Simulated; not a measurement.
**ZrO2: band structure with LDA**

The system is ZrO2.

```
CELL_PARAMETERS angstrom
5.26000 0.00000 0.00000
0.00000 5.06800 0.00000
0.00000 0.00000 5.07700
ATOMIC_POSITIONS crystal
Zr 0.53000 0.73300 0.25000
Zr 0.47000 0.26700 0.75000
Zr 0.03000 0.26700 0.25000
Zr 0.97000 0.73300 0.75000
O 0.72900 0.46300 0.50000
O 0.27100 0.53700 0.00000
O 0.22900 0.53700 0.50000
O 0.77100 0.46300 0.00000
O 0.86100 0.93200 0.39400
O 0.13900 0.06800 0.89400
O 0.36100 0.06800 0.39400
O 0.63900 0.93200 0.89400
```

Measurements of this composition are mostly on another form, of space group No. 14.

```json
{"Program": "unnamed code", "Task": "band structure", "Functional": "LDA", "Potentials or basis": "built-in PAW", "Cutoff": "420 eV (not typed: the program's choice for these potentials)", "k mesh": "4 × 4 × 4", "Occupations": "fermi-dirac, width 0.05 eV", "Spin": "no spin polarisation", "Path": "[[\"G\", \"X\", \"S\", \"Y\", \"G\", \"Z\", \"U\", \"R\", \"T\", \"Z\"], [\"Y\", \"T\"], [\"U\", \"X\"], [\"S\", \"R\"]]", "Points for each segment of the path": "10"}
```

* Pressure: -6.4 GPa
* Largest force: 0.213 eV/Å
* Band gap on the k mesh: 3.78 eV, indirect (least direct gap 3.91 eV)
* Band gap along the path: 3.78 eV, indirect (least direct gap 3.90 eV)

Forces on the atoms (eV/Å):
```
Zr   0.084  0.151  0.124
Zr  -0.084 -0.151  0.124
Zr   0.084 -0.151  0.124
Zr  -0.084  0.151  0.124
O    0.048  0.094 -0.131
O   -0.048 -0.094 -0.131
O    0.048 -0.094 -0.131
O   -0.048  0.094 -0.131
O    0.149  0.113  0.007
O   -0.149 -0.113  0.007
O    0.149 -0.113  0.007
O   -0.149  0.113  0.007
```

Stress tensor (GPa, compression positive):
```
-6.00  0.00  0.00
 0.00 -7.21  0.00
 0.00  0.00 -5.96
```

Levels at the corners of the path, in eV from the valence-band top:
| point | band 46 | band 47 | band 48 | band 49 | band 50 | band 51 |
| --- | --- | --- | --- | --- | --- | --- |
| Γ | -0.30 | -0.14 | 0.00 | 4.30 | 4.33 | 4.55 |
| X | -0.43 | -0.19 | -0.13 | 3.78 | 4.22 | 4.34 |
| S | -0.96 | -0.39 | -0.39 | 3.87 | 3.87 | 4.17 |
| Y | -0.39 | -0.27 | -0.27 | 3.95 | 3.95 | 4.45 |
| Γ | -0.30 | -0.14 | 0.00 | 4.30 | 4.33 | 4.55 |
| Z | -0.69 | -0.45 | -0.45 | 4.46 | 4.46 | 4.86 |
| U | -0.76 | -0.50 | -0.50 | 4.12 | 4.12 | 4.38 |
| R | -0.85 | -0.85 | -0.85 | 3.97 | 3.97 | 3.97 |
| T | -0.73 | -0.73 | -0.73 | 4.42 | 4.42 | 4.42 |
| Z | -0.69 | -0.45 | -0.45 | 4.46 | 4.46 | 4.86 |
| Y | -0.39 | -0.27 | -0.27 | 3.95 | 3.95 | 4.45 |
| T | -0.73 | -0.73 | -0.73 | 4.42 | 4.42 | 4.42 |
| U | -0.76 | -0.50 | -0.50 | 4.12 | 4.12 | 4.38 |
| X | -0.43 | -0.19 | -0.13 | 3.78 | 4.22 | 4.34 |
| S | -0.96 | -0.39 | -0.39 | 3.87 | 3.87 | 4.17 |
| R | -0.85 | -0.85 | -0.85 | 3.97 | 3.97 | 3.97 |

Wall time 38 s on 4 threads of Arm Neoverse V1, with other jobs on the host, peak memory 0.92 GiB.

Caveat: the pressure holds a Pulay correction of +0.9 GPa for the finite cutoff; the PAW data sets come from PBE, with cores solved anew for the run's functional, which leaves a small shift of forces and pressure.
